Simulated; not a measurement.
# SiRu: the cost of one run

Program: an electronic-structure code. Level of theory: DFT PBE, scalar-relativistic, plane waves, PAW. These are calculated values, not measurements.

1 further run of the same task is left out (set aside as unsound or not needed).

**1. The structure to begin with**

Symmetry: Pm-3m, No. 221, cubic system. The conventional cell has a = 2.937 Å, b = 2.937 Å, c = 2.937 Å, α = 90.00°, β = 90.00°, γ = 90.00°. Around Si (site symmetry m-3m) lie 8 Ru at 2.54 Å. Ru (site symmetry m-3m) has 8 Si at 2.54 Å as nearest neighbours.

Coordinates:

```
Si Ru
1.0
     2.93652    0.00000    0.00000
     0.00000    2.93652    0.00000
     0.00000    0.00000    2.93652
Si Ru
1 1
Direct
  0.50000 0.50000 0.50000
  0.00000 0.00000 0.00000
```

At a tolerance of 0.05 Å it has space group Pm-3m (No. 221); it has 12.66 Å³/atom, an uncorrected energy of -0.63 eV/atom over the elements.

**2. Bands, states and charges**

Contents of input.yaml:

```yaml
crystal:
  lattice:
    - [2.9365181376, 0.0, 0.0]
    - [0.0, 2.9365181376, 0.0]
    - [0.0, 0.0, 2.9365181376]
  atoms:
    - { symbol: Si, position: [0.5, 0.5, 0.5] }
    - { symbol: Ru, position: [0.0, 0.0, 0.0] }
basis:
  ecutwfc: 420
kpoints:
  mp_grid: { grid: [18, 18, 18] }
  band_path:
    path:
      - [[0.0, 0.0, 0.0], [0.0, 0.5, 0.0], [0.5, 0.5, 0.0], [0.0, 0.0, 0.0], [0.5, 0.5, 0.5], [0.0, 0.5, 0.0]]
      - [[0.5, 0.5, 0.5], [0.5, 0.5, 0.0]]
    npoints: 14
hamiltonian:
  xc: pbe
scf:
  occupations: { method: gaussian, width: 0.1 }
  n_extra_bands: 6
output:
  forces: true
  stress: true
  eigenvalues: true
  populations: true
  dos: { projected: true, de: 0.02, nscf_kmesh: { grid: [22, 22, 22] } }
  bader: true
  write_density: true
  write_potential: true
  elf: true
  volumetric_format: npy
```

Launch:

```bash
dft run input.yaml --threads 1 --pin off --max-ram 2560MiB --backend cpu --events-out ev --progress --plain --runs-dir out
```

What time and memory should one allow on 1 thread of Intel Xeon Platinum 8488C (Sapphire Rapids), shared host?

About 19 s, with a peak of 0.43 GiB.
